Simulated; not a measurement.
# Li: single points about a listed cell

How do energy, forces, pressure and gap of Li change under random distortions, further strains and shifts, swapped elements, distortions that keep the symmetry, other functionals? Each case is one self-consistent run.

Computed with an electronic-structure code (DFT PBE, scalar-relativistic, plane waves, PAW, unless a step's input says otherwise).

1 further run of the same task is left out (set aside as unsound or not needed).

**1. Starting point**

It takes space group P6_3/mmc (No. 194, hexagonal). The conventional cell has a = 3.111 Å, b = 3.111 Å, c = 5.093 Å, α = 90.00°, β = 90.00°, γ = 120.00°. Around Li (site symmetry -6m2) lie 12 Li at 3.11 to 3.12 Å.

As a file:

```cif
data_structure
_symmetry_space_group_name_H-M 'P 1'
_symmetry_Int_Tables_number 1
_cell_length_a 3.1110
_cell_length_b 3.1110
_cell_length_c 5.0930
_cell_angle_alpha 90.000
_cell_angle_beta 90.000
_cell_angle_gamma 120.000
_cell_volume 42.69
loop_
_atom_site_label
_atom_site_type_symbol
_atom_site_fract_x
_atom_site_fract_y
_atom_site_fract_z
_atom_site_occupancy
Li1 Li 0.33333 0.66667 0.25000 1
Li2 Li 0.66667 0.33333 0.75000 1
```

The structure comes from the Crystallography Open Database.

**2. Random moves and strain, cell strained**

What differs from the listed cell: strain xx, yy, zz, yz, xz, xy = -2.6, -4.0, -4.3, -0.1, -0.1, -0.9 %; atoms moved by 0.03 Å root mean square, at most 0.03 Å.

Contents of input.yaml:

```yaml
crystal:
  lattice:
    - [3.0293383451, -0.0273457089, -0.0032665523]
    - [-1.5383512512, 2.6008927932, -0.0021655556]
    - [-0.00534765, -0.00718113, 4.87512146]
  atoms:
    - { symbol: Li, position: [0.3406234668, 0.6633298777, 0.2512841155] }
    - { symbol: Li, position: [0.6593765332, 0.3366701223, 0.7487158845] }
basis:
  ecutwfc: 420
kpoints:
  mp_grid: { grid: [14, 14, 8] }
hamiltonian:
  xc: pbe
scf:
  occupations: { method: gaussian, width: 0.1 }
output:
  forces: true
  stress: true
  eigenvalues: true
  populations: true
```

Command:

```sh
$ dft run input.yaml --threads 1 --pin off --max-ram 1331MiB --backend cpu --events-out ev --progress --plain --runs-dir out
```

Standard output, cut to the lines that bear on the results:

```text
Warning: RAYON_NUM_THREADS=1 ignored (pool sized by the plan → 1); use --threads N
[...]
Pseudopotentials: kind: paw
Pseudopotential: Li, paw, valence charge 3, recommended cutoff 420 eV (normal), Li.paw
Functional definition: PBE
[...]
Crystal: 2 atoms, lattice volume = 38.206 Å³
Basis set: ecut = 420 eV, 725 PW (Γ), exchange–correlation on 48×48×72 points (8 copies of the dense FFT grid, shifted against one another)
Bands: 7, of which v1, the nominal top of the filled ones, is band 3 counted from 1 (2 counted from 0)
Symmetry: 2 space group operations
Space group: P-1 (ITA 2), of the structure as read, at distance tolerance 3.4e-5 Å
k-points: 788 of 1568
[...]
SCF iter   1: F=—  HF=-409.373576 eV  |F-HF|=—  |Δ(HF+E_count)|=         —  Δρ=2.03e-4  dr2=1.91e-5  ethr=1.77e-3  ⟨swp⟩=4.0  Hψ=37992  notcnv=0
[...]
SCF iter   6: F=-409.373550 eV  HF=-409.373550 eV  |F-HF|=1.47e-11  |Δ(HF+E_count)|=   1.52e-9  Δρ=2.70e-7  dr2=1.05e-11  ethr=7.44e-11  ⟨swp⟩=1.6  Hψ=14785  notcnv=0
[...]
SCF converged after 6 iterations
Free energy (F): -409.373550 eV
[...]
E sigma→0 (E₀):  -409.371094 eV
Entropy (-TS):   -0.004912 eV (-2.456 meV/atom)
Fermi energy:    1.194028 eV
[...]
--- Forces (eV/Å), atoms counted from 1 ---
  atom   1  Li    -0.00281547    -0.00270707    -0.01896744
  atom   2  Li     0.00281547     0.00270707     0.01896744
[...]
--- Stress (GPa, compression-positive) ---
        0.729405       0.081421       0.005842
        0.081421       0.943066       0.007259
        0.005842       0.007259       0.938886
  P = ⅓ Tr σ = 0.8705 GPa (8.705 kbar)
--- Band table (eV; the first three rows and the last of 788) ---
  k-point 0: bands = ["-45.1980", "-45.1745", "-2.4325", "1.2214", "4.3845", "13.8330", "14.3562"]
[...]
--- Löwdin populations: 2 sites ---
  site symbol       q [e]
     0     Li      2.9119
     1     Li      2.9119
  spilling = 0.029374 (of n_electrons = 6.000000)
```

Wall time 33 s (1 thread of an x86-64 CPU, shared host); peak memory 0.51 GiB.

Per atom:

| atom | Löwdin electrons |
| --- | --- |
| Li1 | 2.91 |
| Li2 | 2.91 |

The Löwdin counts miss 0.18 of the 6 electrons, which the atomic orbitals do not span, so they are no charges.

**3. Functional and cell changed: PBEsol**

What differs from the listed cell: strain xx, yy, zz, yz, xz, xy = +1.8, +1.8, -7.2, +0.0, +0.0, +0.0 %.

Contents of input.yaml:

```yaml
crystal:
  lattice:
    - [3.1667513102, 0.0, 0.0]
    - [-1.5833756551, 2.742487082, 0.0]
    - [0.0, 0.0, 4.72589656]
  atoms:
    - { symbol: Li, position: [0.3333333333, 0.6666666667, 0.25] }
    - { symbol: Li, position: [0.6666666667, 0.3333333333, 0.75] }
basis:
  ecutwfc: 420
kpoints:
  mp_grid: { grid: [15, 15, 8] }
hamiltonian:
  xc: pbesol
scf:
  occupations: { method: gaussian, width: 0.1 }
output:
  forces: true
  stress: true
  eigenvalues: true
```

Command:

```sh
$ dft run input.yaml --threads 1 --pin off --max-ram 1331MiB --backend cpu --events-out ev --progress --plain --runs-dir out
```

Standard output, cut to the lines that bear on the results:

```text
Warning: RAYON_NUM_THREADS=1 ignored (pool sized by the plan → 1); use --threads N
[...]
[... 2 set-up lines as earlier in the session ...]
Functional definition: PBEsol
[...]
Crystal: 2 atoms, lattice volume = 41.043 Å³
Basis set: ecut = 420 eV, 795 PW (Γ), exchange–correlation on 48×48×64 points (8 copies of the dense FFT grid, shifted against one another)
Bands: 7, of which v1, the nominal top of the filled ones, is band 3 counted from 1 (2 counted from 0)
Symmetry: 24 space group operations
Space group: P63/mmc (ITA 194), of the structure as read, at distance tolerance 3.4e-5 Å
k-points: 135 of 1800
[...]
SCF iter   1: F=—  HF=-405.990204 eV  |F-HF|=—  |Δ(HF+E_count)|=         —  Δρ=1.56e-3  dr2=4.46e-4  ethr=1.77e-3  ⟨swp⟩=4.0  Hψ=6460  notcnv=0
[...]
SCF iter   6: F=-405.988883 eV  HF=-405.988883 eV  |F-HF|=1.14e-13  |Δ(HF+E_count)|=  1.94e-11  Δρ=7.90e-9  dr2=1.82e-14  ethr=1.00e-12  ⟨swp⟩=1.3  Hψ=2505  notcnv=0
[...]
SCF converged after 6 iterations
Free energy (F): -405.988883 eV
[...]
E sigma→0 (E₀):  -405.987133 eV
Entropy (-TS):   -0.003500 eV (-1.750 meV/atom)
Fermi energy:    0.973708 eV
[...]
--- Forces (eV/Å), atoms counted from 1 ---
  atom   1  Li    -0.00000000    -0.00000000     0.00000000
  atom   2  Li    -0.00000000     0.00000000     0.00000000
[...]
--- Stress (GPa, compression-positive) ---
       -0.659690       0.000000       0.000000
        0.000000      -0.659690       0.000000
        0.000000       0.000000       0.699462
  P = ⅓ Tr σ = -0.2066 GPa (-2.066 kbar)
--- Band table (eV; the first three rows and the last of 135) ---
  k-point 0: bands = ["-44.9934", "-44.9687", "-2.5645", "1.5049", "4.5929", "12.3171", "12.3171"]
[...]
```

Run time: 4.9 s. Hardware: 1 thread of an x86-64 CPU, shared host; peak memory 0.33 GiB.

**4. A change within the space group**

Against the listed cell: strain xx, yy, zz, yz, xz, xy = -1.5, -1.5, +0.0, +0.0, +0.0, +0.0 %.

Edit input.yaml of step 3 so:

```diff
@@ -2,5 +2,5 @@
   lattice:
-    - [3.1667513102, 0.0, 0.0]
-    - [-1.5833756551, 2.742487082, 0.0]
-    - [0.0, 0.0, 4.72589656]
+    - [3.0648970997, 0.0, 0.0]
+    - [-1.5324485499, 2.6542787483, 0.0]
+    - [0.0, 0.0, 5.09391674]
   atoms:
@@ -13,3 +13,3 @@
 hamiltonian:
-  xc: pbesol
+  xc: pbe
 scf:
```

Command:

```sh
$ dft run input.yaml --threads 1 --pin off --max-ram 1331MiB --backend cpu --events-out ev --progress --plain --runs-dir out
```

Standard output, cut to the lines that bear on the results:

```text
Warning: RAYON_NUM_THREADS=1 ignored (pool sized by the plan → 1); use --threads N
[...]
[... 3 set-up lines as earlier in the session ...]
[...]
Crystal: 2 atoms, lattice volume = 41.439 Å³
Basis set: ecut = 420 eV, 785 PW (Γ), exchange–correlation on 48×48×72 points (8 copies of the dense FFT grid, shifted against one another)
Bands: 7, of which v1, the nominal top of the filled ones, is band 3 counted from 1 (2 counted from 0)
[... 1 set-up line as earlier in the session ...]
Space group: P63/mmc (ITA 194), of the structure as read, at distance tolerance 3.5e-5 Å
k-points: 135 of 1800
[...]
SCF iter   1: F=—  HF=-409.376088 eV  |F-HF|=—  |Δ(HF+E_count)|=         —  Δρ=1.59e-4  dr2=9.59e-6  ethr=1.77e-3  ⟨swp⟩=4.0  Hψ=6493  notcnv=0
[...]
SCF iter   6: F=-409.376035 eV  HF=-409.376035 eV  |F-HF|=1.42e-12  |Δ(HF+E_count)|=  6.43e-11  Δρ=6.56e-8  dr2=4.53e-13  ethr=1.00e-12  ⟨swp⟩=1.3  Hψ=2801  notcnv=0
[...]
SCF converged after 6 iterations
Free energy (F): -409.376035 eV
[...]
E sigma→0 (E₀):  -409.373327 eV
Entropy (-TS):   -0.005416 eV (-2.708 meV/atom)
Fermi energy:    0.964148 eV
[...]
--- Forces (eV/Å), atoms counted from 1 ---
  atom   1  Li    -0.00000000     0.00000000     0.00000000
  atom   2  Li     0.00000000    -0.00000000     0.00000000
[...]
--- Stress (GPa, compression-positive) ---
       -0.210523      -0.000000       0.000000
        0.000000      -0.210523      -0.000000
        0.000000      -0.000000      -0.558886
  P = ⅓ Tr σ = -0.3266 GPa (-3.266 kbar)
--- Band table (eV; the first three rows and the last of 135) ---
  k-point 0: bands = ["-45.5992", "-45.5838", "-2.5913", "0.8558", "3.6510", "13.4228", "13.4228"]
[...]
```

Run time: 5.5 s. Hardware: 1 thread of an x86-64 CPU, shared host; peak memory 0.33 GiB.

**5. A distortion that keeps the symmetry**

Against the listed cell: strain xx, yy, zz, yz, xz, xy = +0.3, +0.3, +3.3, +0.0, +0.0, +0.0 %.

Edit input.yaml of step 4 so:

```diff
@@ -2,5 +2,5 @@
   lattice:
-    - [3.0648970997, 0.0, 0.0]
-    - [-1.5324485499, 2.6542787483, 0.0]
-    - [0.0, 0.0, 5.09391674]
+    - [3.1200551679, 0.0, 0.0]
+    - [-1.5600275839, 2.7020470366, 0.0]
+    - [0.0, 0.0, 5.26061063]
   atoms:
```

Command:

```sh
$ dft run input.yaml --threads 1 --pin off --max-ram 1331MiB --backend cpu --events-out ev --progress --plain --runs-dir out
```

Standard output, cut to the lines that bear on the results:

```text
Warning: RAYON_NUM_THREADS=1 ignored (pool sized by the plan → 1); use --threads N
[...]
[... 3 set-up lines as earlier in the session ...]
[...]
Crystal: 2 atoms, lattice volume = 44.350 Å³
Basis set: ecut = 420 eV, 881 PW (Γ), exchange–correlation on 48×48×72 points (8 copies of the dense FFT grid, shifted against one another)
Bands: 7, of which v1, the nominal top of the filled ones, is band 3 counted from 1 (2 counted from 0)
[... 2 set-up lines as earlier in the session ...]
k-points: 135 of 1800
[...]
SCF iter   1: F=—  HF=-409.361540 eV  |F-HF|=—  |Δ(HF+E_count)|=         —  Δρ=1.71e-4  dr2=8.28e-6  ethr=1.77e-3  ⟨swp⟩=4.0  Hψ=6513  notcnv=0
[...]
SCF iter   6: F=-409.361472 eV  HF=-409.361472 eV  |F-HF|=1.71e-13  |Δ(HF+E_count)|=  1.22e-11  Δρ=2.71e-8  dr2=3.92e-13  ethr=1.00e-12  ⟨swp⟩=1.3  Hψ=2529  notcnv=0
[...]
SCF converged after 6 iterations
Free energy (F): -409.361472 eV
[...]
E sigma→0 (E₀):  -409.358579 eV
Entropy (-TS):   -0.005788 eV (-2.894 meV/atom)
Fermi energy:    0.765537 eV
[...]
--- Forces (eV/Å), atoms counted from 1 ---
  atom   1  Li     0.00000000    -0.00000000     0.00000000
  atom   2  Li     0.00000000     0.00000000     0.00000000
[...]
--- Stress (GPa, compression-positive) ---
       -0.886402      -0.000000       0.000000
       -0.000000      -0.886402       0.000000
        0.000000       0.000000      -1.516131
  P = ⅓ Tr σ = -1.0963 GPa (-10.963 kbar)
--- Band table (eV; the first three rows and the last of 135) ---
  k-point 0: bands = ["-45.9251", "-45.9141", "-2.7066", "0.6129", "3.1281", "12.7956", "12.7956"]
[...]
```

Run time: 5.9 s. Hardware: 1 thread of an x86-64 CPU, shared host; peak memory 0.33 GiB.

(Part 1 of 2 ends here.)
